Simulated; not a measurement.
# The series with 28 electrons, Ni to Hs⁸⁰⁺

What does a rising nuclear charge do to the levels of a fixed set of electrons? The series is run ion by ion, all in [Ar] 3d8 4s2.

The numbers are computed with a radial shooting solver on a logarithmic mesh, Libxc functionals (scalar-relativistic Kohn-Sham, PBE, spin-polarised, spherical densities, point nucleus; open shells are filled with parallel spins first), except any that are marked as measured or tabulated.

**1. What is computed**

* electrons: 28
* ions: Ni, As⁵⁺, Sr¹⁰⁺, Tc¹⁵⁺, Cd²⁰⁺, I²⁵⁺, Ce³⁰⁺, Eu³⁵⁺, Er⁴⁰⁺, Ta⁴⁵⁺, Pt⁵⁰⁺, Bi⁵⁵⁺, Ra⁶⁰⁺, Np⁶⁵⁺, Cf⁷⁰⁺, Lr⁷⁵⁺, Hs⁸⁰⁺
* configuration: [Ar] 3d8 4s2

Outer shells as boxes (Hund's rule):

[Ar] 3d8 4s2
```
[Ar] core
3d [↑↓][↑↓][↑↓][↑ ][↑ ]
4s [↑↓]
```

In the logs a row gives level, spin channel, occupation and eigenvalue; Etot, Ekin, Encl (electron-nucleus), Eh (Hartree) and Exc are energies, all in hartree; err is the last residual, it the number of iterations.

**2. Ni**

Settings of this run:

```text
Z 28
configuration [Ar] 3d8 4s2
relativity scalar-relativistic
functional pbe,pbe
spin polarised
nucleus point
c 137.035999084
```

The program printed:

```text
1s      1   1.0000        -301.78827841
2s      1   1.0000         -36.09659623
2p      1   3.0000         -31.05151072
3s      1   1.0000          -4.11838058
3p      1   3.0000          -2.65978213
3d      1   5.0000          -0.35892545
4s      1   1.0000          -0.21352226
1s      2   1.0000        -301.78829598
2s      2   1.0000         -36.05587354
2p      2   3.0000         -31.02086240
3s      2   1.0000          -4.03524319
3p      2   3.0000          -2.57840478
3d      2   3.0000          -0.28634250
4s      2   1.0000          -0.20074200
Etot -1520.5734937238328
Ekin 1541.6960056413918
Encl -3649.590107402601
Eh 650.5913391151878
Exc -63.27073107781149
err 3.623517125875239e-09
it 14
```

The top filled level is 4s down, -5.462 eV.

From the orbitals of this run (lengths in bohr):

| level | occupation | energy (eV) | <r> | outermost maximum (interpolated) | 90 % within | nodes |
| --- | --- | --- | --- | --- | --- | --- |
| 3s up | 1 | -112.07 | 0.7394 | 0.639 | 1.11 | 2 |
| 3s down | 1 | -109.80 | 0.7408 | 0.640 | 1.11 | 2 |
| 3p up | 3 | -72.376 | 0.7774 | 0.647 | 1.20 | 1 |
| 3p down | 3 | -70.162 | 0.7800 | 0.647 | 1.21 | 1 |
| 3d up | 5 | -9.767 | 0.9954 | 0.628 | 1.75 | 0 |
| 3d down | 3 | -7.792 | 1.034 | 0.633 | 1.84 | 0 |
| 4s up | 1 | -5.810 | 2.773 | 2.21 | 4.27 | 3 |
| 4s down | 1 | -5.462 | 2.849 | 2.27 | 4.40 | 3 |

The radial density on a logarithmic grid:

| r (bohr) | 4πr²ρ (e/bohr) |
| --- | --- |
| 0.00206 | 0.8081 |
| 0.00309 | 1.695 |
| 0.00465 | 3.452 |
| 0.00705 | 6.814 |
| 0.0106 | 12.42 |
| 0.0159 | 20.50 |
| 0.0240 | 29.25 |
| 0.0361 | 33.97 |
| 0.0547 | 30.88 |
| 0.0822 | 26.79 |
| 0.124 | 33.07 |
| 0.186 | 38.04 |
| 0.280 | 24.18 |
| 0.424 | 16.23 |
| 0.637 | 20.44 |
| 0.958 | 12.66 |
| 1.44 | 4.146 |
| 2.17 | 1.588 |
| 3.26 | 0.6440 |
| 4.94 | 0.1214 |
| 7.43 | 0.007006 |

**3. As⁵⁺**

Settings of this run:

```text
Z 33
configuration [Ar] 3d8 4s2 4p0 5s0
relativity scalar-relativistic
functional pbe,pbe
spin polarised
nucleus point
c 137.035999084
```

The program printed:

```text
1s      1   1.0000        -434.26299782
2s      1   1.0000         -58.30647321
2p      1   3.0000         -51.56674356
3s      1   1.0000         -10.40608280
3p      1   3.0000          -8.30492862
3d      1   5.0000          -4.85091369
4s      1   1.0000          -2.85786708
4p      1   0.0000          -2.32756475
5s      1   0.0000          -1.29252912
1s      2   1.0000        -434.26277454
2s      2   1.0000         -58.23439250
2p      2   3.0000         -51.51288247
3s      2   1.0000         -10.29154159
3p      2   3.0000          -8.19151549
3d      2   3.0000          -4.73405289
4s      2   1.0000          -2.83464908
4p      2   0.0000          -2.30917805
5s      2   0.0000          -1.28677699
Etot -2251.359549135964
Ekin 2295.1470582265847
Encl -5332.854451681133
Eh 866.9058251035101
Exc -80.55798078492629
err 7.851877697876172e-10
it 15
```

The top filled level is 4s down, -77.135 eV.

**4. Sr¹⁰⁺**

Input: that of step 3 with these lines changed.

```diff
@@ -1,2 +1,2 @@
-Z 33
+Z 38
 configuration [Ar] 3d8 4s2 4p0 5s0
```

The program printed:

```text
1s      1   1.0000        -594.16173986
2s      1   1.0000         -87.77341042
2p      1   3.0000         -78.94115068
3s      1   1.0000         -20.04016918
3p      1   3.0000         -17.17334643
3d      1   5.0000         -12.50417857
4s      1   1.0000          -7.32871530
4p      1   0.0000          -6.43322464
5s      1   0.0000          -3.79651765
1s      2   1.0000        -594.16121538
2s      2   1.0000         -87.66921855
2p      2   3.0000         -78.86334419
3s      2   1.0000         -19.89813297
3p      2   3.0000         -17.03067321
3d      2   3.0000         -12.34655637
4s      2   1.0000          -7.29684055
4p      2   0.0000          -6.40460341
5s      2   0.0000          -3.78632961
Etot -3139.3834949206293
Ekin 3220.850341814338
Encl -7337.464846371231
Eh 1074.8745738495736
Exc -97.64356421331027
err 4.39766056026952e-09
it 14
```

The top filled level is 4s down, -198.56 eV.

**5. Tc¹⁵⁺**

Input: that of step 4 with these lines changed.

```diff
@@ -1,2 +1,2 @@
-Z 38
+Z 43
 configuration [Ar] 3d8 4s2 4p0 5s0
```

The program printed:

```text
1s      1   1.0000        -782.03312980
2s      1   1.0000        -124.41470134
2p      1   3.0000        -112.95759387
3s      1   1.0000         -32.78013934
3p      1   3.0000         -29.01001224
3d      1   5.0000         -23.05727067
4s      1   1.0000         -13.50711533
4p      1   0.0000         -12.20881949
5s      1   0.0000          -7.39558429
1s      2   1.0000        -782.03223463
2s      2   1.0000        -124.27871021
2p      2   3.0000        -112.85573330
3s      2   1.0000         -32.61175108
3p      2   3.0000         -28.83915626
3d      2   3.0000         -22.86027061
4s      2   1.0000         -13.46678858
4p      2   0.0000         -12.17068756
5s      2   0.0000          -7.38128758
Etot -4187.079879520019
Ekin 4327.3082689083585
Encl -9681.303506021268
Eh 1281.7511214231195
Exc -114.83576383022924
err 1.6665167925811041e-09
it 14
```

4s down is the highest filled level (-366.45 eV).

**6. Cd²⁰⁺**

Input: that of step 5 with these lines changed.

```diff
@@ -1,2 +1,2 @@
-Z 43
+Z 48
 configuration [Ar] 3d8 4s2 4p0 5s0
```

The program printed:

```text
1s      1   1.0000        -998.78345271
2s      1   1.0000        -168.42642355
2p      1   3.0000        -153.63357500
3s      1   1.0000         -48.64060084
3p      1   3.0000         -43.78802056
3d      1   5.0000         -36.45416902
4s      1   1.0000         -21.39034985
4p      1   0.0000         -19.62964240
5s      1   0.0000         -12.07568942
1s      2   1.0000        -998.78213474
2s      2   1.0000        -168.25924110
2p      2   3.0000        -153.50768108
3s      2   1.0000         -48.44591956
3p      2   3.0000         -43.58931264
3d      2   3.0000         -36.21843177
4s      2   1.0000         -21.34152473
4p      2   0.0000         -19.58224663
5s      2   0.0000         -12.05737521
Etot -5398.045125911896
Ekin 5625.767844200177
Encl -12381.017781559844
Eh 1489.443774305885
Exc -132.2389628581149
err 8.37795540460502e-10
it 14
```

The top filled level is 4s down, -580.73 eV.

**7. I²⁵⁺**

Input: that of step 6 with these lines changed.

```diff
@@ -1,2 +1,2 @@
-Z 48
+Z 53
 configuration [Ar] 3d8 4s2 4p0 5s0
```

The program printed:

```text
1s      1   1.0000       -1245.54687230
2s      1   1.0000        -220.11012392
2p      1   3.0000        -201.04396130
3s      1   1.0000         -67.69725346
3p      1   3.0000         -61.52484805
3d      1   5.0000         -52.67820228
4s      1   1.0000         -31.00499379
4p      1   0.0000         -28.69798416
5s      1   0.0000         -17.84506689
1s      2   1.0000       -1245.54509735
2s      2   1.0000        -219.91255518
2p      2   3.0000        -200.89412315
3s      2   1.0000         -67.47585046
3p      2   3.0000         -61.29829349
3d      2   3.0000         -52.40406086
4s      2   1.0000         -30.94748941
4p      2   0.0000         -28.64138732
5s      2   0.0000         -17.82273023
Etot -6776.744932278067
Ekin 7130.276218024811
Encl -15456.040913006249
Eh 1698.943842976965
Exc -149.92408027359477
err 6.152453727234802e-10
it 14
```

The top filled level is 4s down, -842.12 eV.

**8. Ce³⁰⁺**

Input: that of step 7 with these lines changed.

```diff
@@ -1,2 +1,2 @@
-Z 53
+Z 58
 configuration [Ar] 3d8 4s2 4p0 5s0
```

The program printed:

```text
1s      1   1.0000       -1523.69798259
2s      1   1.0000        -279.85478803
2p      1   3.0000        -255.29394413
3s      1   1.0000         -90.06142852
3p      1   3.0000         -82.25689811
3d      1   5.0000         -71.72736193
4s      1   1.0000         -42.39410466
4p      1   0.0000         -39.42752063
5s      1   0.0000         -24.72281588
1s      2   1.0000       -1523.69573155
2s      2   1.0000        -279.62780562
2p      2   3.0000        -255.12029037
3s      2   1.0000         -89.81257650
3p      2   3.0000         -82.00232337
3d      2   3.0000         -71.41499263
4s      2   1.0000         -42.32763984
4p      2   0.0000         -39.36168790
5s      2   0.0000         -24.69639557
Etot -8328.540266561118
Ekin 8858.202942755988
Encl -18929.749564875026
Eh 1910.9617603144297
Exc -167.9554047565097
err 4.89955539168208e-10
it 14
```

Highest occupied level: 4s down at -1151.8 eV.

**9. Eu³⁵⁺**

Input: that of step 8 with these lines changed.

```diff
@@ -1,2 +1,2 @@
-Z 58
+Z 63
 configuration [Ar] 3d8 4s2 4p0 5s0
```

The program printed:

```text
1s      1   1.0000       -1834.89054503
2s      1   1.0000        -348.14213489
2p      1   3.0000        -316.51127598
3s      1   1.0000        -115.87611261
3p      1   3.0000        -106.03270436
3d      1   5.0000         -93.60716751
4s      1   1.0000         -55.61453377
4p      1   0.0000         -51.83882382
5s      1   0.0000         -32.73604548
1s      2   1.0000       -1834.88781151
2s      2   1.0000        -347.88688010
2p      2   3.0000        -316.31396105
3s      2   1.0000        -115.59885345
3p      2   3.0000        -105.74981923
3d      2   3.0000         -93.25665519
4s      2   1.0000         -55.53873730
4p      2   0.0000         -51.76365712
5s      2   0.0000         -32.70543876
Etot -10059.798922588625
Ekin 10831.041527753101
Encl -22830.55262075815
Eh 2126.11148362975
Exc -186.39931321332705
err 2.890077054234344e-10
it 15
```

Highest occupied level: 4s down at -1511.3 eV.

**10. Er⁴⁰⁺**

Input: that of step 9 with these lines changed.

```diff
@@ -1,2 +1,2 @@
-Z 63
+Z 68
 configuration [Ar] 3d8 4s2 4p0 5s0
```

The program printed:

```text
1s      1   1.0000       -2181.11432606
2s      1   1.0000        -425.56179328
2p      1   3.0000        -384.84353359
3s      1   1.0000        -145.31821534
3p      1   3.0000        -132.91062746
3d      1   5.0000        -118.32789207
4s      1   1.0000         -70.73723110
4p      1   0.0000         -65.95773589
5s      1   0.0000         -41.91940302
1s      2   1.0000       -2181.11111490
2s      2   1.0000        -425.27959323
2p      2   3.0000        -384.62273151
3s      2   1.0000        -145.01138148
3p      2   3.0000        -132.59905472
3d      2   3.0000        -117.93926286
4s      2   1.0000         -70.65164057
4p      2   0.0000         -65.87308927
5s      2   0.0000         -41.88447076
Etot -11978.067042794652
Ekin 13075.552212031736
Encl -27193.27701512286
Eh 2344.986834479581
Exc -205.32907418310737
err 2.3867678824197595e-10
it 15
```

The top filled level is 4s down, -1922.5 eV.

**11. Ta⁴⁵⁺**

Input: that of step 10 with these lines changed.

```diff
@@ -1,2 +1,2 @@
-Z 68
+Z 73
 configuration [Ar] 3d8 4s2 4p0 5s0
```

The program printed:

```text
1s      1   1.0000       -2564.77319863
2s      1   1.0000        -512.83484100
2p      1   3.0000        -460.45719237
3s      1   1.0000        -178.60423563
3p      1   3.0000        -162.95806263
3d      1   5.0000        -145.90326366
4s      1   1.0000         -87.84906330
4p      1   0.0000         -81.81473855
5s      1   0.0000         -52.31564295
1s      2   1.0000       -2564.76952516
2s      2   1.0000        -512.52723677
2p      2   3.0000        -460.21309422
3s      2   1.0000        -178.26644931
3p      2   3.0000        -162.61735315
3d      2   3.0000        -145.47650325
4s      2   1.0000         -87.75311669
4p      2   0.0000         -81.72042508
5s      2   0.0000         -52.27621019
Etot -14092.307745443524
Ekin 15625.393829115543
Encl -32061.076348651422
Eh 2568.203752568967
Exc -224.8289784766109
err 1.356780490161618e-08
it 14
```

Highest occupied level: 4s down at -2387.9 eV.

**12. Pt⁵⁰⁺**

Input: that of step 11 with these lines changed.

```diff
@@ -1,2 +1,2 @@
-Z 73
+Z 78
 configuration [Ar] 3d8 4s2 4p0 5s0
```

The program printed:

```text
1s      1   1.0000       -2988.79237905
2s      1   1.0000        -610.84744499
2p      1   3.0000        -543.53748303
3s      1   1.0000        -215.99907201
3p      1   3.0000        -196.25127296
3d      1   5.0000        -176.34975482
4s      1   1.0000        -107.05588633
4p      1   0.0000         -99.44474161
5s      1   0.0000         -63.97691049
1s      2   1.0000       -2988.78826893
2s      2   1.0000        -610.51622982
2p      2   3.0000        -543.27029679
3s      2   1.0000        -215.62873155
3p      2   3.0000        -195.88091331
3d      2   3.0000        -175.88481965
4s      2   1.0000        -106.94890725
4p      2   0.0000         -99.34053588
5s      2   0.0000         -63.93276404
Etot -16413.229252967198
Ekin 18523.497548056548
Encl -37488.15940808751
Eh 2796.4316926643805
Exc -244.99908560061846
err 1.1262847152617727e-08
it 14
```

The top filled level is 4s down, -2910.2 eV.

**13. Bi⁵⁵⁺**

Input: that of step 12 with these lines changed.

```diff
@@ -1,2 +1,2 @@
-Z 78
+Z 83
 configuration [Ar] 3d8 4s2 4p0 5s0
```

The program printed:

```text
1s      1   1.0000       -3456.76799413
2s      1   1.0000        -720.69860024
2p      1   3.0000        -634.28860710
3s      1   1.0000        -257.82876626
3p      1   3.0000        -232.87552144
3d      1   5.0000        -209.68611842
4s      1   1.0000        -128.48707661
4p      1   0.0000        -118.88707400
5s      1   0.0000         -76.96675325
1s      2   1.0000       -3456.76348364
2s      2   1.0000        -720.34586877
2p      2   3.0000        -633.99855910
3s      2   1.0000        -257.42402244
3p      2   3.0000        -232.47493736
3d      2   3.0000        -209.18294312
4s      2   1.0000        -128.36825311
4p      2   0.0000        -118.77271194
5s      2   0.0000         -76.91763697
Etot -18953.741432890078
Ekin 21825.61106287529
Encl -43543.81515175046
Eh 3030.4242245089363
Exc -265.9615685238442
err 9.582131026908094e-09
it 14
```

Highest occupied level: 4s down at -3493.1 eV.

**14. Ra⁶⁰⁺**

Input: that of step 13 with these lines changed.

```diff
@@ -1,2 +1,2 @@
-Z 83
+Z 88
 configuration [Ar] 3d8 4s2 4p0 5s0
```

The program printed:

```text
1s      1   1.0000       -3973.18062555
2s      1   1.0000        -843.76894429
2p      1   3.0000        -732.93407386
3s      1   1.0000        -304.49887928
3p      1   3.0000        -272.92535182
3d      1   5.0000        -245.93300857
4s      1   1.0000        -152.30207551
4p      1   0.0000        -140.18558124
5s      1   0.0000         -91.36307569
1s      2   1.0000       -3973.17576228
2s      2   1.0000        -843.39715598
2p      2   3.0000        -732.62141194
3s      2   1.0000        -304.05760277
3p      2   3.0000        -272.49390875
3d      2   3.0000        -245.39151139
4s      2   1.0000        -152.17043057
4p      2   0.0000        -140.06075793
5s      2   0.0000         -91.30868334
Etot -21729.605188051308
Ekin 25605.763168150595
Encl -50318.55389609267
Eh 3271.055456956359
Exc -287.8699170655915
err 1.672204345943213e-08
it 13
```

Highest occupied level: 4s down at -4140.8 eV.

**15. Np⁶⁵⁺**

Input: that of step 14 with these lines changed.

```diff
@@ -1,2 +1,2 @@
-Z 88
+Z 93
 configuration [Ar] 3d8 4s2 4p0 5s0
```

The program printed:

```text
1s      1   1.0000       -4543.70935224
2s      1   1.0000        -981.82263470
2p      1   3.0000        -839.71695018
3s      1   1.0000        -356.52152366
3p      1   3.0000        -316.50492131
3d      1   5.0000        -285.11258557
4s      1   1.0000        -178.69996769
4p      1   0.0000        -163.38877433
5s      1   0.0000        -107.26247475
1s      2   1.0000       -4543.70419624
2s      2   1.0000        -981.43469610
2p      2   3.0000        -839.38194887
3s      2   1.0000        -356.04126273
3p      2   3.0000        -316.04192257
3d      2   3.0000        -284.53267252
4s      2   1.0000        -178.55431886
4p      2   0.0000        -163.25313995
5s      2   0.0000        -107.20244001
Etot -24760.383699730177
Ekin 29965.02104845224
Encl -57933.85101600013
Eh 3519.3693362896056
Exc -310.92306847188837
err 1.5667618263115627e-08
it 13
```

Highest occupied level: 4s down at -4858.7 eV.

**16. Cf⁷⁰⁺**

Input: that of step 15 with these lines changed.

```diff
@@ -1,2 +1,2 @@
-Z 93
+Z 98
 configuration [Ar] 3d8 4s2 4p0 5s0
```

The program printed:

```text
1s      1   1.0000       -5175.71068744
2s      1   1.0000       -1137.16358657
2p      1   3.0000        -954.89973971
3s      1   1.0000        -414.55644109
3p      1   3.0000        -363.72828279
3d      1   5.0000        -327.24801045
4s      1   1.0000        -207.93391937
4p      1   0.0000        -188.54998286
5s      1   0.0000        -124.78675793
1s      2   1.0000       -5175.70531276
2s      2   1.0000       -1136.76296025
2p      2   3.0000        -954.54270836
3s      2   1.0000        -414.03436830
3p      2   3.0000        -363.23296533
3d      2   3.0000        -326.62957868
4s      2   1.0000        -207.77282244
4p      2   0.0000        -188.40313674
5s      2   0.0000        -124.72064059
Etot -28070.887907105993
Ekin 35046.1931210686
Encl -66558.34514567276
Eh 3776.65238260575
Exc -335.38826510757855
err 1.4444002929292584e-08
it 13
```

Highest occupied level: 4s down at -5653.8 eV.

**17. Lr⁷⁵⁺**

Input: that of step 16 with these lines changed.

```diff
@@ -1,2 +1,2 @@
-Z 98
+Z 103
 configuration [Ar] 3d8 4s2 4p0 5s0
```

The program printed:

```text
1s      1   1.0000       -5878.98250195
2s      1   1.0000       -1312.88597178
2p      1   3.0000       -1078.76339790
3s      1   1.0000        -479.47616554
3p      1   3.0000        -414.71945463
3d      1   5.0000        -372.36269921
4s      1   1.0000        -240.33386562
4p      1   0.0000        -215.72744749
5s      1   0.0000        -144.09313485
1s      2   1.0000       -5878.97699867
2s      2   1.0000       -1312.47682448
2p      2   3.0000       -1078.38469328
3s      2   1.0000        -478.90901125
3p      2   3.0000        -414.19098157
3d      2   3.0000        -371.70563956
4s      2   1.0000        -240.15553413
4p      2   0.0000        -215.56892946
5s      2   0.0000        -144.02040146
Etot -31693.475230704844
Ekin 41059.959683858
Encl -76436.34355703853
Eh 4044.5488429144953
Exc -361.64020043880237
err 1.3689101338752591e-08
it 13
```

The top filled level is 4s down, -6535.0 eV.

**18. Hs⁸⁰⁺**

Input: that of step 17 with these lines changed.

```diff
@@ -1,2 +1,2 @@
-Z 103
+Z 108
 configuration [Ar] 3d8 4s2 4p0 5s0
```

The program printed:

```text
1s      1   1.0000       -6667.05310908
2s      1   1.0000       -1513.29908877
2p      1   3.0000       -1211.60450235
3s      1   1.0000        -552.47527462
3p      1   3.0000        -469.61196204
3d      1   5.0000        -420.47910630
4s      1   1.0000        -276.34415622
4p      1   0.0000        -244.98423077
5s      1   0.0000        -165.39102707
1s      2   1.0000       -6667.04758618
2s      2   1.0000       -1512.88650070
2p      2   3.0000       -1211.20454862
3s      2   1.0000        -551.85924507
3p      2   3.0000        -469.04941051
3d      2   3.0000        -419.78330453
4s      2   1.0000        -276.14634179
4p      2   0.0000        -244.81350878
5s      2   0.0000        -165.31102292
Etot -35671.920126303805
Ekin 48334.737087406014
Encl -87941.68087790135
Eh 4325.256462551092
Exc -390.23279835955714
err 1.3418742950595055e-08
it 13
```

4s down is the highest filled level (-7514.3 eV).

**19. Results**

| ion | E (hartree) | ε(3p down) (eV) | ε(3d up) (eV) | ε(3d down) (eV) | ε(4s up) (eV) | ε(4s down) (eV) | <r>(4s down) (bohr) |
| --- | --- | --- | --- | --- | --- | --- | --- |
| Ni | -1520.57349 | -70.162 | -9.767 | -7.792 | -5.810 | -5.462 | 2.849 |
| As⁵⁺ | -2251.35955 | -222.90 | -132.00 | -128.82 | -77.767 | -77.135 | 1.537 |
| Sr¹⁰⁺ | -3139.38349 | -463.43 | -340.26 | -335.97 | -199.42 | -198.56 | 1.116 |
| Tc¹⁵⁺ | -4187.07988 | -784.75 | -627.42 | -622.06 | -367.55 | -366.45 | 0.8851 |
| Cd²⁰⁺ | -5398.04513 | -1186.1 | -991.97 | -985.55 | -582.06 | -580.73 | 0.7350 |
| I²⁵⁺ | -6776.74493 | -1668.0 | -1433.4 | -1426.0 | -843.69 | -842.12 | 0.6284 |
| Ce³⁰⁺ | -8328.5403 | -2231.4 | -1951.8 | -1943.3 | -1153.6 | -1151.8 | 0.5482 |
| Eu³⁵⁺ | -10059.7989 | -2877.6 | -2547.2 | -2537.6 | -1513.3 | -1511.3 | 0.4854 |
| Er⁴⁰⁺ | -11978.0670 | -3608.2 | -3219.9 | -3209.3 | -1924.9 | -1922.5 | 0.4346 |
| Ta⁴⁵⁺ | -14092.3077 | -4425.0 | -3970.2 | -3958.6 | -2390.5 | -2387.9 | 0.3926 |
| Pt⁵⁰⁺ | -16413.2293 | -5330.2 | -4798.7 | -4786.1 | -2913.1 | -2910.2 | 0.3572 |
| Bi⁵⁵⁺ | -18953.7414 | -6326.0 | -5705.8 | -5692.2 | -3496.3 | -3493.1 | 0.3267 |
| Ra⁶⁰⁺ | -21729.6052 | -7414.9 | -6692.2 | -6677.4 | -4144.4 | -4140.8 | 0.3002 |
| Np⁶⁵⁺ | -24760.3837 | -8599.9 | -7758.3 | -7742.5 | -4862.7 | -4858.7 | 0.2768 |
| Cf⁷⁰⁺ | -28070.8879 | -9884.1 | -8904.9 | -8888.0 | -5658.2 | -5653.8 | 0.2558 |
| Lr⁷⁵⁺ | -31693.4752 | -11270.7 | -10132.5 | -10114.6 | -6539.8 | -6535.0 | 0.2369 |
| Hs⁸⁰⁺ | -35671.9201 | -12763.5 | -11441.8 | -11422.9 | -7519.7 | -7514.3 | 0.2195 |

**Reading.** From Ni to Hs⁸⁰⁺ the 4s down level deepens by a factor 1376 and shrinks by a factor 13.0. The order of these tabulated levels, which need not hold every outer shell, does not change along the series. The configuration is held, so it need not be the ground state of every ion.

Time and hardware: 17 timed runs behind this needed 0.17 to 0.2 s of wall time each (median 0.19 s), on one thread (processor not recorded).
